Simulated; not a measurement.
# C6H18N2O2Zr: single points with varied inputs, part 2 of 2

Gaussian basis; the settings change from run to run. The steps go on from the part before.

### 8 LC-wPBE/cc-pVTZ-DK

Set apart from the defaults: atoms shaken by 0.08 Å, high accuracy.

Input file in.yaml:

```yaml
crystal:
  periodic: [false, false, false]
  atoms:
    - {symbol: C, position_ang: [1.368249, 1.873703, 1.598881]}
    - {symbol: C, position_ang: [-0.414943, 2.329396, 1.871613]}
    - {symbol: C, position_ang: [-0.683695, 1.722229, 3.427746]}
    - {symbol: N, position_ang: [-1.052923, 1.792297, 0.994396]}
    - {symbol: Zr, position_ang: [-0.617597, 0.806361, -0.758272]}
    - {symbol: O, position_ang: [-2.328781, 0.798817, -2.022449]}
    - {symbol: O, position_ang: [0.976951, 1.701576, -1.692156]}
    - {symbol: N, position_ang: [0.168151, -1.191278, -0.457253]}
    - {symbol: C, position_ang: [0.637739, -2.294296, -1.212641]}
    - {symbol: C, position_ang: [-0.291492, -3.558536, -0.939125]}
    - {symbol: C, position_ang: [0.603508, -1.848000, -2.578757]}
    - {symbol: H, position_ang: [1.515597, 2.494117, 0.737472]}
    - {symbol: H, position_ang: [1.602882, 0.902261, 1.769310]}
    - {symbol: H, position_ang: [1.838068, 2.454102, 2.538083]}
    - {symbol: H, position_ang: [-0.334996, 3.321807, 1.806689]}
    - {symbol: H, position_ang: [-0.517810, 0.662428, 3.192001]}
    - {symbol: H, position_ang: [-0.082025, 2.109024, 3.970274]}
    - {symbol: H, position_ang: [-1.576087, 1.947828, 3.528422]}
    - {symbol: H, position_ang: [-1.934922, 1.896960, 1.070333]}
    - {symbol: H, position_ang: [-2.874318, 0.308216, -2.451614]}
    - {symbol: H, position_ang: [1.434215, 2.156019, -2.559631]}
    - {symbol: H, position_ang: [-0.064197, -1.331665, 0.577442]}
    - {symbol: H, position_ang: [1.703399, -2.460886, -0.543737]}
    - {symbol: H, position_ang: [0.344302, -4.428305, -1.572215]}
    - {symbol: H, position_ang: [-1.202443, -3.397002, -1.484159]}
    - {symbol: H, position_ang: [-0.417617, -3.764745, -0.018181]}
    - {symbol: H, position_ang: [-0.221170, -1.539995, -3.008425]}
    - {symbol: H, position_ang: [1.105199, -2.602540, -3.166979]}
    - {symbol: H, position_ang: [1.306035, -0.816950, -2.778170]}
basis:
  gaussian: {orbitals: cc-pVTZ-DK}
hamiltonian: {xc: {name: LC-wPBE}}
accuracy: high
```

Command:

```sh
> dft run in.yaml --threads 10 --pin off --events-out ev --progress --plain --max-ram 110592MiB --backend cuda --devices 0, --max-vram 75GiB
```

The program printed (excerpt; [...] marks lines left out):

```text
Functional definition: LC-wPBE
  name "LC-wPBE"
  cite "Vydrov & Scuseria, J. Chem. Phys. 125, 234109 (2006) doi:10.1063/1.2409292"
  cite "Heyd & Scuseria, J. Chem. Phys. 120, 7274 (2004) doi:10.1063/1.1668634"
  cite "Ernzerhof & Perdew, J. Chem. Phys. 109, 3313 (1998) doi:10.1063/1.476928"
  cite "Perdew, Burke & Ernzerhof, Phys. Rev. Lett. 77, 3865 (1996) doi:10.1103/PhysRevLett.77.3865"
  parent pbe
[...]
11611 factors; integrals over basis functions are off by at most 9.0e-8 eV
1778 factors; integrals over basis functions are off by at most 2.6e-9 eV
[...]
mean field -111496.29699314 eV, -4097.4133395934 hartree, gradient 4.4e-8 eV, S^2 0.000000; 0 other end points of the search recorded, 0 dependent functions left out
reference -111496.29699314 eV, -4097.4133395934 hartree; 62, 62 occupied and 567, 567 virtual orbitals, 11611 factors
Total energy: -111496.29699314 eV, -4097.4133395934 hartree
Relativity: scalar
```

Run time: 20 s. Hardware: 1 × H100 with 10 threads of AMD EPYC 7R13, shared host; peak host memory 3.2 GiB.

### 9 wB97X/def2-TZVP

This run has a point charge of 0.50 e beside it.

Input file in.yaml:

```yaml
crystal:
  periodic: [false, false, false]
  atoms:
    - {symbol: C, position_ang: [1.255346, 1.981949, 1.671711]}
    - {symbol: C, position_ang: [-0.214436, 2.265018, 1.932434]}
    - {symbol: C, position_ang: [-0.636095, 1.741897, 3.298474]}
    - {symbol: N, position_ang: [-1.021754, 1.678739, 0.877863]}
    - {symbol: Zr, position_ang: [-0.545838, 0.778933, -0.891277]}
    - {symbol: O, position_ang: [-2.189514, 0.759365, -1.930232]}
    - {symbol: O, position_ang: [0.925136, 1.665234, -1.816739]}
    - {symbol: N, position_ang: [0.011926, -1.123025, -0.361347]}
    - {symbol: C, position_ang: [0.603810, -2.202612, -1.126803]}
    - {symbol: C, position_ang: [-0.198339, -3.488692, -0.984201]}
    - {symbol: C, position_ang: [0.717022, -1.795183, -2.586440]}
    - {symbol: H, position_ang: [1.573126, 2.383699, 0.705916]}
    - {symbol: H, position_ang: [1.442020, 0.902363, 1.670851]}
    - {symbol: H, position_ang: [1.881475, 2.430078, 2.445967]}
    - {symbol: H, position_ang: [-0.346759, 3.358728, 1.937067]}
    - {symbol: H, position_ang: [-0.488504, 0.659406, 3.349964]}
    - {symbol: H, position_ang: [-0.054199, 2.210096, 4.097339]}
    - {symbol: H, position_ang: [-1.693152, 1.947860, 3.488180]}
    - {symbol: H, position_ang: [-2.009617, 1.821823, 1.061126]}
    - {symbol: H, position_ang: [-2.848690, 0.259022, -2.403235]}
    - {symbol: H, position_ang: [1.346708, 2.097312, -2.553114]}
    - {symbol: H, position_ang: [-0.141682, -1.406640, 0.599127]}
    - {symbol: H, position_ang: [1.624629, -2.402837, -0.762000]}
    - {symbol: H, position_ang: [0.269830, -4.311684, -1.531938]}
    - {symbol: H, position_ang: [-1.212044, -3.345427, -1.369279]}
    - {symbol: H, position_ang: [-0.275914, -3.785665, 0.065336]}
    - {symbol: H, position_ang: [-0.277505, -1.604326, -3.007034]}
    - {symbol: H, position_ang: [1.181537, -2.584604, -3.180887]}
    - {symbol: H, position_ang: [1.321497, -0.890816, -2.696819]}
basis:
  gaussian: {orbitals: def2-TZVP, point_charges: [{charge: 0.50, position_ang: [5.044, 0.351, -0.464]}]}
hamiltonian: {xc: {name: wB97X}}
```

Same command.

The program printed (excerpt; [...] marks lines left out):

```text
Functional definition: wB97X
  name "wB97X"
  cite "Chai & Head-Gordon, J. Chem. Phys. 128, 084106 (2008) doi:10.1063/1.2834918"
  cite "Becke, J. Chem. Phys. 107, 8554 (1997) doi:10.1063/1.475007"
[...]
  # The coefficients of nought are those of the uniform gas.
[...]
      + exact_x_lr(omega)
[...]
      + integral(e_c_pw_opposite_spin*poly(b97_u_opposite, 1, cos1, cos2, cos3, cos4))
2836 factors; their error is unknown
817 factors; integrals over basis functions are off by at most 8.1e-6 eV
[...]
mean field -14878.37250085 eV, -546.7701044830 hartree, gradient 5.2e-5 eV, S^2 0.000000; 0 other end points of the search recorded, 0 dependent functions left out
reference -14878.37242588 eV, -546.7701017280 hartree; 48, 48 occupied and 410, 410 virtual orbitals, 2836 factors
Total energy: -14878.37242588 eV, -546.7701017280 hartree
```

It took 2.8 s on 1 × H100 with 10 threads of AMD EPYC 7R13, shared host; peak host memory 1.1 GiB.

### 10 BHLYP/def2-TZVP

Set apart from the defaults: a point charge of 2.00 e beside it, the search for lower states set to full.

Changes to in.yaml since step 9:

```diff
@@ -33,3 +33,5 @@
 basis:
-  gaussian: {orbitals: def2-TZVP, point_charges: [{charge: 0.50, position_ang: [5.044, 0.351, -0.464]}]}
-hamiltonian: {xc: {name: wB97X}}
+  gaussian: {orbitals: def2-TZVP, point_charges: [{charge: 2.00, position_ang: [4.788, 0.272, -0.361]}]}
+hamiltonian: {xc: {name: BHLYP}}
+scf: {lower_state_search: full}
+output: {forces: true}
```

The command is unchanged.

The program printed (excerpt; [...] marks lines left out):

```text
Functional definition: BHLYP
  name "BHLYP"
  cite "Becke, J. Chem. Phys. 98, 1372 (1993) doi:10.1063/1.464304"
  cite "Becke, Phys. Rev. A 38, 3098 (1988) doi:10.1103/PhysRevA.38.3098"
  cite "Lee, Yang & Parr, Phys. Rev. B 37, 785 (1988) doi:10.1103/PhysRevB.37.785"
[...]
3244 factors; their error is unknown
[...]
mean field -14871.99786819 eV, -546.5358410539 hartree, gradient 1.1e-5 eV, S^2 0.000000; 3 other end points of the search recorded, 0 dependent functions left out
[...]
reference -14871.99818923 eV, -546.5358528518 hartree; 48, 48 occupied and 410, 410 virtual orbitals, 3244 factors
Total energy: -14871.99818923 eV, -546.5358528518 hartree
Atom 0 at     1.255346     1.981949     1.671711 Å, force     0.660293     0.023690     0.014421 eV/Å
Atom 1 at    -0.214436     2.265018     1.932434 Å, force    -0.441534     0.245341     0.081416 eV/Å
[...]
Atom 19 at    -2.848690     0.259022    -2.403235 Å, force     0.117237     0.265706     0.147571 eV/Å
Atom 20 at     1.346708     2.097312    -2.553114 Å, force    -0.565713    -0.020940     0.162773 eV/Å
Atom 21 at    -0.141682    -1.406640     0.599127 Å, force    -0.096347     0.040652    -0.362711 eV/Å
Atom 22 at     1.624629    -2.402837    -0.762000 Å, force     0.004216    -0.089920     0.013869 eV/Å
Atom 23 at     0.269830    -4.311684    -1.531938 Å, force    -0.158169     0.229917     0.151373 eV/Å
Atom 24 at    -1.212044    -3.345427    -1.369279 Å, force     0.325282    -0.036966     0.114761 eV/Å
Atom 25 at    -0.275914    -3.785665     0.065336 Å, force     0.008180     0.083185    -0.302999 eV/Å
Atom 26 at    -0.277505    -1.604326    -3.007034 Å, force     0.377593    -0.030593     0.092808 eV/Å
Atom 27 at     1.181537    -2.584604    -3.180887 Å, force    -0.165749     0.207198     0.131475 eV/Å
Atom 28 at     1.321497    -0.890816    -2.696819 Å, force    -0.158231    -0.094328    -0.068154 eV/Å
Dipole moment:    -1.080708    -0.127852     0.010842 e Å
```

Wall time 4.6 s (1 × H100 with 10 threads of AMD EPYC 7R13, shared host); peak host memory 1.1 GiB.

Largest force 2.081 eV/Å, dipole 5.23 D.

### 11 All runs side by side

```csv
level,charge,multiplicity,geometry,functions,energy (eV),time
BHLYP/cc-pVTZ-DK,0,1,relaxed,629,-111516.602,17 s
PBE/def2-TZVPD,0,1,relaxed,578,-14864.990,8.5 s
r2SCAN/ANO-RCC-VTZP,0,1,relaxed,620,-111517.554,10 s
PBE-QIDH/def2-SVPD,0,1,scaled,384,-14842.401,2 s
B97/def2-SVPD,0,1,relaxed,384,-14862.339,4 s
BHLYP/def2-TZVPD,0,1,relaxed,578,-14871.102,2.9 s
LC-wPBE/cc-pVTZ-DK,0,1,shaken,629,-111496.297,20 s
wB97X/def2-TZVP,0,1,"relaxed, point charge",458,-14878.372,2.8 s
BHLYP/def2-TZVP,0,1,"relaxed, point charge",458,-14871.998,4.6 s
```

### 12 Outcome

This closing draws on all 2 parts.

```
                                         quantity                     value
                                             runs                         9
                                         quickest   PBE-QIDH/def2-SVPD, 2 s
                                          slowest  LC-wPBE/cc-pVTZ-DK, 20 s
spread of total energies, same state and geometry                96655.2 eV
                  dipole, same state and geometry            0.52 to 0.56 D
```

What this shows: Run time spans a factor of 10, from PBE-QIDH/def2-SVPD to LC-wPBE/cc-pVTZ-DK. The jobs differ in tasks and options as well as level. The totals spread over 96655 eV; they can't be compared across methods or bases. Some of these runs are scalar-relativistic and others not, which shifts the totals of all-electron atoms past neon by eV; core potentials, where a basis has them, take the core out of the total altogether. At the PBE0-D4/def2-TZVP geometry and in the same state, runs without warnings or point charges leave forces up to 0.53 eV/Å (BHLYP/def2-TZVPD). At that geometry and state the dipole changes by 9 % between the lowest and highest value.
